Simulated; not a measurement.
# Zn on a C(110) slab cut from the Fmmm phase: a line through an energy map

One line of a two-coordinate grid on Zn on a C(110) slab cut from the Fmmm phase (20 atoms of substrate and one adsorbate in a 2 × 1 cell): height of Zn21 above the plane of C19 is varied, at position of Zn21 along the first surface vector, from above C19 = 1.63 Å.

Method: DFT LDA, scalar-relativistic, plane waves, PAW.

9 further runs of the same task are left out: 9 set aside as unsound or not needed. Runs told in other sessions of the task aren't counted.

## Step 1: The system as given

Symmetry: P1, No. 1, triclinic system. Conventional cell: a = 4.889 Å, b = 6.732 Å, c = 21.884 Å, α = 90.00°, β = 90.00°, γ = 90.00°. Around C (site symmetry 1) lie 2 C at 1.41 Å. C (site symmetry 1) is surrounded by 3 C at 1.41 Å. C (site symmetry 1) has 3 C at 1.41 to 1.56 Å in its first shell of neighbours. Only part of the 21 independent sites is listed.

As a file:

```cif
data_structure
_symmetry_space_group_name_H-M 'P1'
_symmetry_Int_Tables_number 1
_cell_length_a 4.8886
_cell_length_b 6.7320
_cell_length_c 21.8840
_cell_angle_alpha 90.000
_cell_angle_beta 90.000
_cell_angle_gamma 90.000
_cell_volume 720.21
loop_
_atom_site_label
_atom_site_type_symbol
_atom_site_symmetry_multiplicity
_atom_site_Wyckoff_symbol
_atom_site_fract_x
_atom_site_fract_y
_atom_site_fract_z
_atom_site_occupancy
C1 C 1 a 0.31226 0.25002 0.18278 1
C2 C 1 a 0.81226 0.25002 0.18278 1
C3 C 1 a 0.06225 0.25002 0.21504 1
C4 C 1 a 0.56225 0.25002 0.21504 1
C5 C 1 a 0.18716 0.74998 0.23116 1
C6 C 1 a 0.68716 0.74998 0.23116 1
C7 C 1 a 0.43715 0.74998 0.26342 1
C8 C 1 a 0.93715 0.74998 0.26342 1
C9 C 1 a 0.06206 0.25002 0.27954 1
C10 C 1 a 0.56206 0.25002 0.27954 1
C11 C 1 a 0.31209 0.25023 0.31091 1
C12 C 1 a 0.81209 0.25023 0.31091 1
C13 C 1 a 0.43660 0.74939 0.33486 1
C14 C 1 a 0.93660 0.74939 0.33486 1
C15 C 1 a 0.18584 0.74893 0.36031 1
C16 C 1 a 0.68584 0.74893 0.36031 1
C17 C 1 a 0.31230 0.25119 0.37821 1
C18 C 1 a 0.81230 0.25119 0.37821 1
C19 C 1 a 0.06241 0.25182 0.40596 1
C20 C 1 a 0.56241 0.25182 0.40596 1
Zn1 Zn 1 a 0.39575 0.25182 0.47222 1
```

This is the geometry of the first run shown, built on a cell relaxed beforehand with the same method.

## Step 2: The scan

Atoms count from 1 in the order of the input.

Zn is moved along a line over the surface and along the normal, above a rigid substrate.

The axes are (1) position of Zn21 along the first surface vector, from above C19: 6 values from 0.00 to 2.04 Å, periodic; (2) height of Zn21 above the plane of C19: 7 values from 1.11 to 3.73 Å.

Nothing else is relaxed. Points are written as (first, second).

## Step 3: Grid point (1.63 Å, 1.45 Å)

The cell repeats along c, and a dipole correction in the vacuum removes the field between the copies.

The input, input.yaml:

```yaml
crystal:
  lattice:
    - [4.8886233871, 0.0, 0.0]
    - [0.0, 6.7320042669, 0.0]
    - [0.0, 0.0, 21.8839971109]
  atoms:
    - { symbol: C, position: [0.3122616933, 0.2500214336, 0.1827819653] }
    - { symbol: C, position: [0.8122616933, 0.2500214336, 0.1827819653] }
    - { symbol: C, position: [0.0622458232, 0.2500214336, 0.2150401427] }
    - { symbol: C, position: [0.5622458232, 0.2500214336, 0.2150401427] }
    - { symbol: C, position: [0.1871631966, 0.7499785664, 0.2311595931] }
    - { symbol: C, position: [0.6871631966, 0.7499785664, 0.2311595931] }
    - { symbol: C, position: [0.4371473264, 0.7499785664, 0.2634177704] }
    - { symbol: C, position: [0.9371473264, 0.7499785664, 0.2634177704] }
    - { symbol: C, position: [0.0620646998, 0.2500214336, 0.2795372209] }
    - { symbol: C, position: [0.5620646998, 0.2500214336, 0.2795372209] }
    - { symbol: C, position: [0.3120866039, 0.2502324405, 0.3109148215] }
    - { symbol: C, position: [0.8120866039, 0.2502324405, 0.3109148215] }
    - { symbol: C, position: [0.4365978075, 0.7493867682, 0.3348647304] }
    - { symbol: C, position: [0.9365978075, 0.7493867682, 0.3348647304] }
    - { symbol: C, position: [0.185841316, 0.7489256033, 0.3603142387] }
    - { symbol: C, position: [0.685841316, 0.7489256033, 0.3603142387] }
    - { symbol: C, position: [0.3122991399, 0.2511940329, 0.3782092305] }
    - { symbol: C, position: [0.8122991399, 0.2511940329, 0.3782092305] }
    - { symbol: C, position: [0.0624121594, 0.2518203843, 0.4059586129] }
    - { symbol: C, position: [0.5624121594, 0.2518203843, 0.4059586129] }
    - { symbol: Zn, position: [0.3957454927, 0.2518203843, 0.4722170753] }
basis:
  ecutwfc: 420
kpoints:
  mp_grid: { grid: [6, 4, 1] }
hamiltonian:
  xc: lda
  pseudopotentials: { kind: paw, paw: { folder: soft_1 } }
scf:
  occupations: { method: gaussian, width: 0.1 }
output:
  forces: true
  eigenvalues: true
efield:
  axis: 3
  dipole_correction: true
  ramp_width: 0.04
```

On the command line:

```
$ dft run input.yaml --threads 1 --pin off --max-ram 3072MiB --backend cpu --events-out ev --progress --plain --runs-dir out
```

What it wrote (excerpt; [...] marks lines left out):

```text
Warning: <dir> the record states the generating functional pbe (its physics header spells it `PBE`), which answers neither for hamiltonian.xc's functional nor for the lda family's — results may be inconsistent (PPs are generated against a specific XC)
[...]
Warning: RAYON_NUM_THREADS=1 ignored (pool sized by the plan → 1); use --threads N
[...]
Pseudopotentials: kind: paw
Pseudopotential: C, paw, valence charge 4, recommended cutoff 420 eV (normal), <dir>
Pseudopotential: Zn, paw, valence charge 12, recommended cutoff 420 eV (normal), <dir>
Functional definition: SPW92
[...]
Crystal: 21 atoms, lattice volume = 720.207 Å³
Basis set: ecut = 420 eV, 14039 PW (Γ)
Bands: 67, of which v1, the nominal top of the filled ones, is band 46 counted from 1 (45 counted from 0)
Symmetry: 1 space group operations
Space group: P1 (ITA 1), of the structure as read, at distance tolerance 9.0e-5 Å
k-points: 14 of 24 (time reversal used)
[...]
SCF iter   1: F=—  HF=-8095.008201 eV  |F-HF|=—  |Δ(HF+E_count)|=         —  Δρ=7.04e-2  dr2=4.51e1  ethr=3.10e-3  p=0.000 e·Å  D=2.94e-7 V/Å  ΔV_dip=-0.00 eV  dr2_dipole=4.20e0  V_vac-E_F(+/−)=8.79/8.79 eV  ⟨swp⟩=8.6  Hψ=5705  notcnv=0  defer=89
[...]
SCF iter  18: F=-8080.104504 eV  HF=-8080.104504 eV  |F-HF|=9.94e-9  |Δ(HF+E_count)|=   7.44e-8  Δρ=1.46e-6  dr2=2.73e-8  ethr=1.09e-10  p=0.473 e·Å  D=1.19e-1 V/Å  ΔV_dip=-2.60 eV  dr2_dipole=4.82e-9  V_vac-E_F(+/−)=4.20/6.79 eV  ⟨swp⟩=27.5  Hψ=7980  notcnv=0
[...]
SCF converged after 18 iterations
Free energy (F): -8080.104504 eV
[...]
E sigma→0 (E₀):  -8080.054502 eV
Entropy (-TS):   -0.100003 eV (-4.762 meV/atom)
Fermi energy:    -2.325410 eV
Dipole field:    D = 0.118679 V/Å  (p = 0.472355 e·Å, saw-weighted, corrected)
Work function:   Φ+ = 4.1970 eV   Φ− = 6.7942 eV
Levels:          The Fermi level and band energies are counted from a zero that moves with the ramp; work functions are not
[...]
--- Forces (eV/Å), atoms counted from 1 ---
  atom   1  C     -0.08664323    -0.00022853     2.39963887
  atom   2  C      0.00141024     0.00053666     2.38231927
  atom   3  C      0.03880664    -0.00727942    -3.53763158
  atom   4  C      0.04809680    -0.00725993    -3.65784892
  atom   5  C      0.16850352     0.00377431     3.50919515
  atom   6  C      0.16683401     0.00343166     3.50404258
  atom   7  C     -0.19876092    -0.00436048    -3.45333162
  atom   8  C     -0.20404880    -0.00428497    -3.42736223
[...]
--- Band table (eV; the first three rows and the last of 14) ---
[...]
```

Wall time 1.8 min (1 thread of Arm Neoverse V2, shared host); peak memory 0.87 GiB.

From the log: work function 4.20 eV (top face), 6.79 eV (bottom face); dipole along +c 0.472 e·Å per cell.

## Step 4: Grid point (1.63 Å, 2.13 Å)

Changes to input.yaml since step 3:

```diff
@@ -26,3 +26,3 @@
     - { symbol: C, position: [0.5624121594, 0.2518203843, 0.4059586129] }
-    - { symbol: Zn, position: [0.3957454927, 0.2518203843, 0.4722170753] }
+    - { symbol: Zn, position: [0.3957454927, 0.2518203843, 0.5032900094] }
 basis:
```

On the command line:

```
$ dft run input.yaml --threads 1 --pin off --max-ram 3072MiB --backend cpu --events-out ev --progress --plain --runs-dir out
```

What it wrote (excerpt; [...] marks lines left out):

```text
Warning: <dir> the record states the generating functional pbe (its physics header spells it `PBE`), which answers neither for hamiltonian.xc's functional nor for the lda family's — results may be inconsistent (PPs are generated against a specific XC)
[...]
Warning: RAYON_NUM_THREADS=1 ignored (pool sized by the plan → 1); use --threads N
[...]
[... 4 set-up lines as earlier in the session ...]
[...]
Crystal: 21 atoms, lattice volume = 720.207 Å³
Basis set: ecut = 420 eV, 14039 PW (Γ)
Bands: 67, of which v1, the nominal top of the filled ones, is band 46 counted from 1 (45 counted from 0)
[... 2 set-up lines as earlier in the session ...]
k-points: 14 of 24 (time reversal used)
[...]
SCF converged after 17 iterations
Free energy (F): -8080.014147 eV
[...]
E sigma→0 (E₀):  -8079.960133 eV
Entropy (-TS):   -0.108027 eV (-5.144 meV/atom)
Fermi energy:    -2.331696 eV
Dipole field:    D = 0.124498 V/Å  (p = 0.495516 e·Å, saw-weighted, corrected)
Work function:   Φ+ = 4.1864 eV   Φ− = 6.9109 eV
Levels:          The Fermi level and band energies are counted from a zero that moves with the ramp; work functions are not
[...]
--- Forces (eV/Å), atoms counted from 1 ---
  atom   1  C     -0.08680491     0.00040932     2.14361225
  atom   2  C     -0.02277806     0.00124693     2.10414835
  atom   3  C      0.02930600    -0.00762416    -3.37035908
  atom   4  C      0.07384204    -0.00769901    -3.47282022
  atom   5  C      0.15913732     0.00297366     3.52514551
  atom   6  C      0.15930919     0.00295106     3.52593283
  atom   7  C     -0.18405372    -0.00326572    -3.48684461
  atom   8  C     -0.18838012    -0.00319041    -3.47633184
[...]
--- Band table (eV; the first three rows and the last of 14) ---
[...]
```

It took 1.7 min on 1 thread of Arm Neoverse V2, shared host; peak memory 0.87 GiB.

From the log: work function 4.19 eV (top face), 6.91 eV (bottom face); dipole along +c 0.496 e·Å per cell.

## Step 5: The run at (1.63 Å, 2.53 Å)

Changes to input.yaml since step 4:

```diff
@@ -26,3 +26,3 @@
     - { symbol: C, position: [0.5624121594, 0.2518203843, 0.4059586129] }
-    - { symbol: Zn, position: [0.3957454927, 0.2518203843, 0.5032900094] }
+    - { symbol: Zn, position: [0.3957454927, 0.2518203843, 0.5215682059] }
 basis:
```

On the command line:

```
$ dft run input.yaml --threads 1 --pin off --max-ram 3072MiB --backend cpu --events-out ev --progress --plain --runs-dir out
```

What it wrote (excerpt; [...] marks lines left out):

```text
Warning: <dir> the record states the generating functional pbe (its physics header spells it `PBE`), which answers neither for hamiltonian.xc's functional nor for the lda family's — results may be inconsistent (PPs are generated against a specific XC)
[...]
Warning: RAYON_NUM_THREADS=1 ignored (pool sized by the plan → 1); use --threads N
[...]
[... 4 set-up lines as earlier in the session ...]
[...]
Crystal: 21 atoms, lattice volume = 720.207 Å³
Basis set: ecut = 420 eV, 14039 PW (Γ)
Bands: 67, of which v1, the nominal top of the filled ones, is band 46 counted from 1 (45 counted from 0)
[... 2 set-up lines as earlier in the session ...]
k-points: 14 of 24 (time reversal used)
[...]
SCF converged after 16 iterations
Free energy (F): -8079.120233 eV
[...]
E sigma→0 (E₀):  -8079.069202 eV
Entropy (-TS):   -0.102063 eV (-4.860 meV/atom)
Fermi energy:    -2.438314 eV
Dipole field:    D = 0.113098 V/Å  (p = 0.450142 e·Å, saw-weighted, corrected)
Work function:   Φ+ = 4.4680 eV   Φ− = 6.9431 eV
Levels:          The Fermi level and band energies are counted from a zero that moves with the ramp; work functions are not
[...]
--- Forces (eV/Å), atoms counted from 1 ---
  atom   1  C     -0.08886420     0.00084932     2.08025012
  atom   2  C     -0.02768851     0.00129324     2.01877079
  atom   3  C      0.02948484    -0.00764889    -3.37416973
  atom   4  C      0.07741922    -0.00778824    -3.47270342
  atom   5  C      0.14724147     0.00292223     3.52762937
  atom   6  C      0.14786750     0.00293114     3.52977136
  atom   7  C     -0.16743477    -0.00275117    -3.50011136
  atom   8  C     -0.17177952    -0.00266719    -3.49279498
[...]
--- Band table (eV; the first three rows and the last of 14) ---
[...]
```

Run time: 98 s. Hardware: 1 thread of Arm Neoverse V2, shared host; peak memory 0.87 GiB.

Read from this run: work function 4.47 eV (top face), 6.94 eV (bottom face); dipole along +c 0.450 e·Å per cell.

## Step 6: Point (1.63 Å, 3.03 Å)

Changes to input.yaml since step 5:

```diff
@@ -26,3 +26,3 @@
     - { symbol: C, position: [0.5624121594, 0.2518203843, 0.4059586129] }
-    - { symbol: Zn, position: [0.3957454927, 0.2518203843, 0.5215682059] }
+    - { symbol: Zn, position: [0.3957454927, 0.2518203843, 0.5444159516] }
 basis:
```

On the command line:

```
$ dft run input.yaml --threads 1 --pin off --max-ram 3072MiB --backend cpu --events-out ev --progress --plain --runs-dir out
```

What it wrote (excerpt; [...] marks lines left out):

```text
Warning: <dir> the record states the generating functional pbe (its physics header spells it `PBE`), which answers neither for hamiltonian.xc's functional nor for the lda family's — results may be inconsistent (PPs are generated against a specific XC)
[...]
Warning: RAYON_NUM_THREADS=1 ignored (pool sized by the plan → 1); use --threads N
[...]
[... 4 set-up lines as earlier in the session ...]
[...]
Crystal: 21 atoms, lattice volume = 720.207 Å³
Basis set: ecut = 420 eV, 14039 PW (Γ)
Bands: 67, of which v1, the nominal top of the filled ones, is band 46 counted from 1 (45 counted from 0)
[... 2 set-up lines as earlier in the session ...]
k-points: 14 of 24 (time reversal used)
[...]
SCF converged after 17 iterations
Free energy (F): -8078.363685 eV
[...]
E sigma→0 (E₀):  -8078.315228 eV
Entropy (-TS):   -0.096914 eV (-4.615 meV/atom)
Fermi energy:    -2.556524 eV
Dipole field:    D = 0.098689 V/Å  (p = 0.392794 e·Å, saw-weighted, corrected)
Work function:   Φ+ = 4.7991 eV   Φ− = 6.9588 eV
Levels:          The Fermi level and band energies are counted from a zero that moves with the ramp; work functions are not
[...]
--- Forces (eV/Å), atoms counted from 1 ---
  atom   1  C     -0.07098787     0.00119219     2.04258667
  atom   2  C     -0.04845522     0.00123229     1.98746921
  atom   3  C      0.04381175    -0.00763502    -3.41130514
  atom   4  C      0.06548277    -0.00777121    -3.46220465
  atom   5  C      0.14237001     0.00299410     3.52505532
  atom   6  C      0.14413931     0.00299037     3.52663989
  atom   7  C     -0.16236875    -0.00257502    -3.50127957
  atom   8  C     -0.16515836    -0.00249644    -3.49285750
[...]
--- Band table (eV; the first three rows and the last of 14) ---
[...]
```

It took 1.8 min on 1 thread of Arm Neoverse V2, shared host; peak memory 0.86 GiB.

Read from this run: work function 4.80 eV (top face), 6.96 eV (bottom face); dipole along +c 0.393 e·Å per cell.

## Step 7: Point (1.63 Å, 3.73 Å)

Changes to input.yaml since step 6:

```diff
@@ -26,3 +26,3 @@
     - { symbol: C, position: [0.5624121594, 0.2518203843, 0.4059586129] }
-    - { symbol: Zn, position: [0.3957454927, 0.2518203843, 0.5444159516] }
+    - { symbol: Zn, position: [0.3957454927, 0.2518203843, 0.5764027955] }
 basis:
```

On the command line:

```
$ dft run input.yaml --threads 1 --pin off --max-ram 3072MiB --backend cpu --events-out ev --progress --plain --runs-dir out
```

What it wrote (excerpt; [...] marks lines left out):

```text
Warning: <dir> the record states the generating functional pbe (its physics header spells it `PBE`), which answers neither for hamiltonian.xc's functional nor for the lda family's — results may be inconsistent (PPs are generated against a specific XC)
[...]
Warning: RAYON_NUM_THREADS=1 ignored (pool sized by the plan → 1); use --threads N
[...]
[... 4 set-up lines as earlier in the session ...]
[...]
Crystal: 21 atoms, lattice volume = 720.207 Å³
Basis set: ecut = 420 eV, 14039 PW (Γ)
Bands: 67, of which v1, the nominal top of the filled ones, is band 46 counted from 1 (45 counted from 0)
[... 2 set-up lines as earlier in the session ...]
k-points: 14 of 24 (time reversal used)
[...]
SCF converged after 19 iterations
Free energy (F): -8077.899079 eV
[...]
E sigma→0 (E₀):  -8077.850646 eV
Entropy (-TS):   -0.096866 eV (-4.613 meV/atom)
Fermi energy:    -2.721180 eV
Dipole field:    D = 0.077021 V/Å  (p = 0.306551 e·Å, saw-weighted, corrected)
Work function:   Φ+ = 5.2745 eV   Φ− = 6.9600 eV
Levels:          The Fermi level and band energies are counted from a zero that moves with the ramp; work functions are not
[...]
--- Forces (eV/Å), atoms counted from 1 ---
  atom   1  C     -0.06013348     0.00116986     2.03483387
  atom   2  C     -0.05946030     0.00111935     2.01451231
  atom   3  C      0.05618416    -0.00748273    -3.46651050
  atom   4  C      0.05474954    -0.00754497    -3.48006792
  atom   5  C      0.14412666     0.00300396     3.52031411
  atom   6  C      0.14523199     0.00299782     3.52061870
  atom   7  C     -0.16478515    -0.00250973    -3.49588445
  atom   8  C     -0.16565714    -0.00247496    -3.49099933
[...]
--- Band table (eV; the first three rows and the last of 14) ---
[...]
```

Wall time 3 min (1 thread of Arm Neoverse V2, shared host); peak memory 0.87 GiB.

This gives work function 5.27 eV (top face), 6.96 eV (bottom face); dipole along +c 0.307 e·Å per cell.

## Step 8: Results

```
height of Zn21 above the plane of C19 (Å)  step  energy (eV)  slope (eV per Å)  work function of the top face (eV)  dipole moment (e·Å)
                                     1.45     3         0.55              −5.6                                4.20                 0.47
                                     1.79     –         0.00               1.0                                4.01                 0.52
                                     2.13     4         0.64               2.3                                4.19                 0.50
                                     2.53     5         1.53               2.0                                4.47                 0.45
                                     3.03     6         2.29               1.1                                4.80                 0.39
                                     3.73     7         2.76               0.4                                5.27                 0.31
```

Energies count from the lowest point of the line. Rows without a step come from runs not printed here or follow by symmetry. Slopes come from the forces (and the stress, where the cell changes), not from differences of energies.

**Reading.** Of the points computed the energy is lowest at 1.79 Å. The highest point computed, at 3.73 Å, lies 2.76 eV above the lowest. This is one cut through a surface in two coordinates; the map's lowest point lies off it. The host is rigid and the atom is kept to this plane, so wells and barriers of the map are not those of diffusion. The runs have no spin polarisation; an open-shell atom or a torn bond's fragment regains its moment more than about 2.3 Å from its partners, so points where that holds lie too high, by up to some tenths of an eV; an intact closed-shell molecule is not affected.
